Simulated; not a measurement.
# Sb3Pb: densities and their differences, part 2 of 2

For Sb3Pb at its listed geometry, this session asks how the density differs from that of free atoms, which states sit where, how expansion changes the bonding charge and how the functional moves the density.

DFT PBE, scalar-relativistic, plane waves, PAW.

## Step 6: The same cell with LDA

input.yaml

```yaml
crystal:
  lattice:
    - [6.7711335426, 0.0, 0.0]
    - [-3.3855667713, 5.8639736603, 0.0]
    - [0.0, 0.0, 5.84229]
  atoms:
    - { symbol: Sb, position: [0.322696, 0.161348, 0.75] }
    - { symbol: Sb, position: [0.838652, 0.161348, 0.75] }
    - { symbol: Sb, position: [0.838652, 0.677304, 0.75] }
    - { symbol: Sb, position: [0.677304, 0.838652, 0.25] }
    - { symbol: Sb, position: [0.161348, 0.838652, 0.25] }
    - { symbol: Sb, position: [0.161348, 0.322696, 0.25] }
    - { symbol: Pb, position: [0.66666667, 0.33333333, 0.25] }
    - { symbol: Pb, position: [0.33333333, 0.66666667, 0.75] }
basis:
  ecutwfc: 420
  fft_grid_basis: typed
kpoints:
  mp_grid: { grid: [6, 6, 6] }
hamiltonian:
  xc: lda
  pseudopotentials: { kind: paw }
scf:
  occupations: { method: gaussian, width: 0.05 }
output:
  forces: true
  stress: true
  eigenvalues: true
  bader: true
  write_density: true
  volumetric_format: npy
```

Run with:

```bash
$ dft run input.yaml --threads 2 --pin off --max-ram 4096MiB --backend cpu --events-out ev --progress --plain --runs-dir out
```

Output:

```text
Warning: RAYON_NUM_THREADS=2 ignored (pool sized by the plan → 2); use --threads N
Engine: dft, aarch64-unknown-linux-gnu
Pseudopotentials: kind: paw
Pseudopotential: Sb, paw, valence charge 15, recommended cutoff 420 eV (normal), Sb.paw
Pseudopotential: Pb, paw, valence charge 14, recommended cutoff 420 eV (normal), Pb.paw
Functional definition: SPW92
  exchange = slater_x
  correlation = pw_c
Crystal: 8 atoms, lattice volume = 231.972 Å³
Basis set: ecut = 420 eV, 4543 PW (Γ)
Bands: 71, of which v1, the nominal top of the filled ones, is band 59 counted from 1 (58 counted from 0)
Symmetry: 24 space group operations
Space group: P63/mmc (ITA 194), of the structure as read, at distance tolerance 6.1e-5 Å
k-points: 28 of 216
Non-local potential: Sb, projectors of the file, l = 0: 2, l = 1: 2, l = 2: 2, l = 3: 2
Non-local potential: Pb, projectors of the file, l = 0: 2, l = 1: 2, l = 2: 2, l = 3: 2
PAW form: soft (Blöchl's): semilocal exchange-correlation on the pseudo side does not see the compensation charge
PAW frozen core: Sb, regenerated for the run's functional, and the local potential with it (the file was generated under x = pbe(κ = 0.804, μ = 0.2195149727645171), c = pbe(β = 0.06672455060314922))
PAW frozen core: Pb, regenerated for the run's functional, and the local potential with it (the file was generated under x = pbe(κ = 0.804, μ = 0.2195149727645171), c = pbe(β = 0.06672455060314922))
PAW one-centre angular grid: Sb, 590 points (default); XC on 64 Gauss nodes
PAW one-centre angular grid: Pb, 590 points (default); XC on 64 Gauss nodes
Initial density: superposition of atomic densities (neutral atoms: chi_scale 0, normalization atom), corrected by the library's trained network
Initial wavefunctions: pseudopotential atomic-orbital guess
Functional: x = slater, c = lda
SCF iter   1: F=—  HF=-61218.112206 eV  |F-HF|=—  |Δ(HF+E_count)|=         —  Δρ=5.81e-3  dr2=3.78e-2  ethr=1.77e-3  ⟨swp⟩=7.6  Hψ=7981  notcnv=0  defer=10
preconditioner: auto → Resta (q_TF=auto, 2.438 Å⁻¹)  ε∞=3.7  [insulator: Δε(μ)=0.055 eV  Ē_g=11.365 eV  σ=0.050 eV  W_gap=0.54  n_scr=70 (ndim 8)  ℏωp=18.6 eV  f_vac=0.000  D(μ)=5.34/eV (n_scr^D=26)  ε∞_Penn≈3.7]
SCF iter   2: F=—  HF=-61218.092374 eV  |F-HF|=—  |Δ(HF+E_count)|=   1.98e-2  Δρ=3.29e-3  dr2=1.22e-2  ethr=3.20e-5  ⟨swp⟩=2.0  Hψ=2795  notcnv=0  defer=34
SCF iter   3: F=—  HF=-61218.088405 eV  |F-HF|=—  |Δ(HF+E_count)|=   3.97e-3  Δρ=7.55e-4  dr2=9.11e-4  ethr=1.03e-5  ⟨swp⟩=2.0  Hψ=3077  notcnv=0  defer=14
automatic band count: iteration 3 solves 70 bands in place of 71: the levels show a gap, and the empty bands left out lie too high to hold charge; the band table lists the bands solved (type scf.n_extra_bands for more)
SCF iter   4: F=—  HF=-61218.087906 eV  |F-HF|=—  |Δ(HF+E_count)|=   4.99e-4  Δρ=1.13e-4  dr2=3.84e-5  ethr=7.72e-7  ⟨swp⟩=2.0  Hψ=3500  notcnv=0  defer=14
SCF iter   5: F=—  HF=-61218.087826 eV  |F-HF|=—  |Δ(HF+E_count)|=   8.04e-5  Δρ=3.30e-5  dr2=2.24e-6  ethr=3.25e-8  ⟨swp⟩=2.0  Hψ=2661  notcnv=0  defer=14
SCF iter   6: F=—  HF=-61218.087825 eV  |F-HF|=—  |Δ(HF+E_count)|=   2.51e-7  Δρ=5.32e-6  dr2=1.46e-7  ethr=1.89e-9  ⟨swp⟩=2.0  Hψ=2663  notcnv=0  defer=14
SCF iter   7: F=-61218.087825 eV  HF=-61218.087825 eV  |F-HF|=3.76e-9  |Δ(HF+E_count)|=   2.08e-8  Δρ=1.61e-6  dr2=9.59e-9  ethr=8.47e-11  ⟨swp⟩=9.2  Hψ=8062  notcnv=0
SCF 1 converged in 7 iterations: F = -61218.087825 eV  dr2 = 9.59e-9
SCF converged after 7 iterations
Free energy (F): -61218.087825 eV
Harris-Foulkes:  -61218.087825 eV  (|F-HF|=3.76e-9)
Internal energy: -61218.081014 eV  (E = F + TS)
E sigma→0 (E₀):  -61218.084420 eV
Entropy (-TS):   -0.006811 eV (-0.851 meV/atom)
Fermi energy:    10.470565 eV
--- Per-component energies (eV) ---
  E_band       = -1044.842940
  E_kinetic    = 1822.086472
  E_local      = -11032.164293  (includes V_loc(G=0)·N_el)
  E_nonlocal   = 2900.191665
  E_hartree    = 4873.149206
  E_xc         = -1265.172036
  E_vxc        = -850.276721  (∫ρ·V_xc dr)
  E_paw        = -46756.694724  (= ΣΔE_a)
  E_vpaw       = -3630.978209  (= ΣTr[D̂ρ^β])
  E_aug_tail   = 0.000079  (compensation charges beyond the density's cutoff)
  E_ewald      = -11762.674896
  E_core_change = 3.197514  (= ΣΔE_core)
  E_smearing   = -0.006811  (= −TS)
  E_closure    = 0.000000  (closes the sum)
  Σ components = -61218.087825   (vs F -61218.087825, Δ=0.00e0)
--- Forces (eV/Å), atoms counted from 1 ---
  atom   1  Sb    -0.01559688    -0.00900486     0.00000000
  atom   2  Sb     0.01559688    -0.00900486     0.00000000
  atom   3  Sb     0.00000000     0.01800973    -0.00000000
  atom   4  Sb     0.01559688     0.00900486     0.00000000
  atom   5  Sb    -0.01559688     0.00900486    -0.00000000
  atom   6  Sb     0.00000000    -0.01800973     0.00000000
  atom   7  Pb    -0.00000000     0.00000000     0.00000000
  atom   8  Pb     0.00000000    -0.00000000    -0.00000000
  max |Σ_I F_I| component: 1.04e-17 eV/Å
--- Stress (GPa, compression-positive) ---
       -4.222475      -0.000000       0.000000
       -0.000000      -4.222475       0.000000
        0.000000       0.000000      -4.081054
  P = ⅓ Tr σ = -4.1753 GPa (-41.753 kbar)
--- Band table (eV; the first three rows and the last of 28) ---
  k-point 0: bands = ["-18.6441", "-18.6326", "-18.6326", "-18.6260", "-18.6207", "-18.6207", "-18.6206", "-18.5959", "-18.5959", "-18.5950", "-18.5936", "-18.5936", "-18.5924", "-18.5912", "-18.5906", "-18.5810", "-18.5810", "-18.5791", "-18.5791", "-18.5746", "-18.5746", "-18.5706", "-18.5706", "-18.5611", "-18.5611", "-18.5490", "-18.5490", "-18.5471", "-18.5463", "-18.5429", "-6.5104", "-6.5104", "-6.5054", "-6.5054", "-6.4926", "-6.4779", "-6.4779", "-6.4739", "-6.4682", "-6.4682", "-1.9028", "1.0534", "1.4010", "1.4010", "2.0823", "2.6458", "2.6458", "2.8216", "5.2361", "6.2862", "6.2862", "6.4305", "7.1573", "7.6208", "7.6208", "8.4702", "8.4702", "9.6509", "10.8157", "10.8157", "11.1054", "11.1704", "11.8412", "11.8412", "13.6574", "14.0114", "14.0114", "15.1379", "15.3487", "15.3487"]
  k-point 1: bands = ["-18.6429", "-18.6321", "-18.6321", "-18.6272", "-18.6220", "-18.6220", "-18.6202", "-18.5986", "-18.5964", "-18.5964", "-18.5955", "-18.5955", "-18.5919", "-18.5907", "-18.5853", "-18.5805", "-18.5805", "-18.5793", "-18.5793", "-18.5753", "-18.5753", "-18.5653", "-18.5653", "-18.5648", "-18.5648", "-18.5510", "-18.5470", "-18.5470", "-18.5453", "-18.5431", "-6.5107", "-6.5107", "-6.5063", "-6.5063", "-6.4904", "-6.4771", "-6.4771", "-6.4741", "-6.4688", "-6.4688", "-1.7848", "0.6578", "1.4916", "1.4916", "2.1577", "2.6052", "2.6052", "2.8404", "5.8874", "5.9661", "5.9661", "6.0942", "6.7881", "7.2030", "7.2030", "9.1469", "9.1469", "10.2739", "11.2870", "11.3064", "11.3064", "11.6918", "11.9989", "11.9989", "13.3962", "13.8660", "13.8660", "13.9059", "15.3332", "15.3332"]
  k-point 2: bands = ["-18.6396", "-18.6306", "-18.6306", "-18.6305", "-18.6250", "-18.6250", "-18.6182", "-18.6067", "-18.5977", "-18.5977", "-18.5974", "-18.5974", "-18.5870", "-18.5833", "-18.5829", "-18.5796", "-18.5796", "-18.5793", "-18.5793", "-18.5754", "-18.5754", "-18.5707", "-18.5707", "-18.5599", "-18.5564", "-18.5564", "-18.5461", "-18.5461", "-18.5447", "-18.5435", "-6.5110", "-6.5110", "-6.5083", "-6.5083", "-6.4850", "-6.4756", "-6.4750", "-6.4750", "-6.4704", "-6.4704", "-1.4341", "-0.1207", "1.7461", "1.7461", "2.3787", "2.4304", "2.4304", "2.8272", "5.6531", "5.6867", "5.6867", "6.1180", "6.4588", "6.4588", "7.4112", "10.4892", "10.4892", "11.1571", "11.6273", "11.9876", "11.9876", "12.1885", "12.4534", "12.4534", "12.8014", "12.8671", "13.4092", "13.4092", "15.4254", "15.4254"]
  k-point 27: bands = ["-18.6167", "-18.6167", "-18.6166", "-18.6166", "-18.6151", "-18.6151", "-18.6064", "-18.6064", "-18.6014", "-18.6014", "-18.5935", "-18.5935", "-18.5865", "-18.5865", "-18.5831", "-18.5831", "-18.5802", "-18.5802", "-18.5788", "-18.5788", "-18.5769", "-18.5769", "-18.5742", "-18.5742", "-18.5644", "-18.5644", "-18.5584", "-18.5584", "-18.5538", "-18.5538", "-6.5076", "-6.5076", "-6.5073", "-6.5073", "-6.4798", "-6.4798", "-6.4758", "-6.4758", "-6.4740", "-6.4740", "0.2041", "0.2041", "0.6483", "0.6483", "0.7725", "0.7725", "2.9034", "2.9034", "6.9560", "6.9560", "7.7448", "7.7448", "9.0833", "9.0833", "9.2502", "9.2502", "9.4746", "9.4746", "10.5143", "10.5143", "10.9641", "10.9641", "11.6619", "11.6619", "11.8503", "11.8503", "12.2954", "12.2954", "12.6039", "12.6039"]
--- Bader charges: 8 sites ---
  site symbol  charge [e]  shift [e]
     0     Sb     -0.0970     0.0000
     1     Sb     -0.0970     0.0000
     2     Sb     -0.0970     0.0000
     3     Sb     -0.0970     0.0000
     4     Sb     -0.0970     0.0000
     5     Sb     -0.0970     0.0000
     6     Pb      0.2910     0.0000
     7     Pb      0.2910     0.0000
  estimated error of the sums over rays = 1.4e-4 e
```

Wall time 57 s (2 threads of Arm Neoverse N1, shared host); peak memory 0.69 GiB.

Density with LDA less that of the base run, valid outside the PAW spheres.

The difference in a lattice plane of the grid's cell (edges 6.77 and 6.77 Å, at 0.250 of the third edge), which holds Sb and Pb.

Values in 10⁻³ e/Å³, 12 rows by 12 columns:
```
 -1.90  10.31  -8.02  -1.24   5.40  -1.84  -1.84   5.40  -1.24  -8.02  10.31  -1.90
  4.54  -8.02 -64.88   3.40   1.22  -1.99   1.22   3.40 -64.88  -8.02   4.54  -2.80
  8.36  -1.24   3.40   5.06  -1.30  -1.30   5.06   3.40  -1.24   8.36  -2.01  -2.01
  2.09   5.40   1.22  -1.30  -1.80  -1.30   1.22   5.40   2.09  -1.35  -2.03  -1.35
 -1.51  -1.84  -1.99  -1.30  -1.30  -1.99  -1.84  -1.51  -0.79   0.73   0.73  -0.79
 -1.81  -1.84   1.22   5.06   1.22  -1.84  -1.81   0.67   4.60   5.67   4.60   0.67
 -1.51   5.40   3.40   3.40   5.40  -1.51   0.67   5.35  -9.14  -9.14   5.35   0.67
  2.09  -1.24 -64.88  -1.24   2.09  -0.79   4.60  -9.14 -31.22  -9.14   4.60  -0.79
  8.36  -8.02  -8.02   8.36  -1.35   0.73   5.67  -9.14  -9.14   5.67   0.73  -1.35
  4.54  10.31   4.54  -2.01  -2.03   0.73   4.60   5.35   4.60   0.73  -2.03  -2.01
 -1.90  -1.90  -2.80  -2.01  -1.35  -0.79   0.67   0.67  -0.79  -1.35  -2.01  -2.80
 -3.16  -1.90   4.54   8.36   2.09  -1.51  -1.81  -1.51   2.09   8.36   4.54  -1.90
```
Columns run along the first of these edges and rows up along the second, over one cell in 12 and 12 even steps from the bottom left corner. Atoms in the plane (fractional): Sb at (0.68, 0.84), Sb at (0.16, 0.84), Sb at (0.16, 0.32), Pb at (0.67, 0.33).

**What differs between the two levels of theory?**

- LDA has more density at the edge of the Sb core regions (up to 0.01 e/Å³) and less 1.9 Å from an Sb nucleus (by 0.003 e/Å³).
- Bader charges are Sb −0.11 and Pb +0.34 e with PBE and Sb −0.10 and Pb +0.29 e with LDA.

## Step 7: Outcome

What follows sums up all 2 parts.

| quantity | value |
| --- | --- |
| gap on the mesh | none (metal) |
| pressure | -0.2 GPa |
| Bader charges | Sb -0.11, Pb +0.34 e |
| the states at the Fermi level | Sb 5p (75 %) and Pb 6p (20 %) |
| at 120 % volume | -6.4 GPa, gap none (metal), Bader Sb -0.13, Pb +0.40 e |
| with LDA | gap none (metal), -4.2 GPa, 57 s against 63 s |

What this shows: LDA has more density at the edge of the Sb core regions (up to 0.01 e/Å³) and less 1.9 Å from an Sb nucleus (by 0.003 e/Å³). Spin-orbit coupling is left out for Pb, Sb.
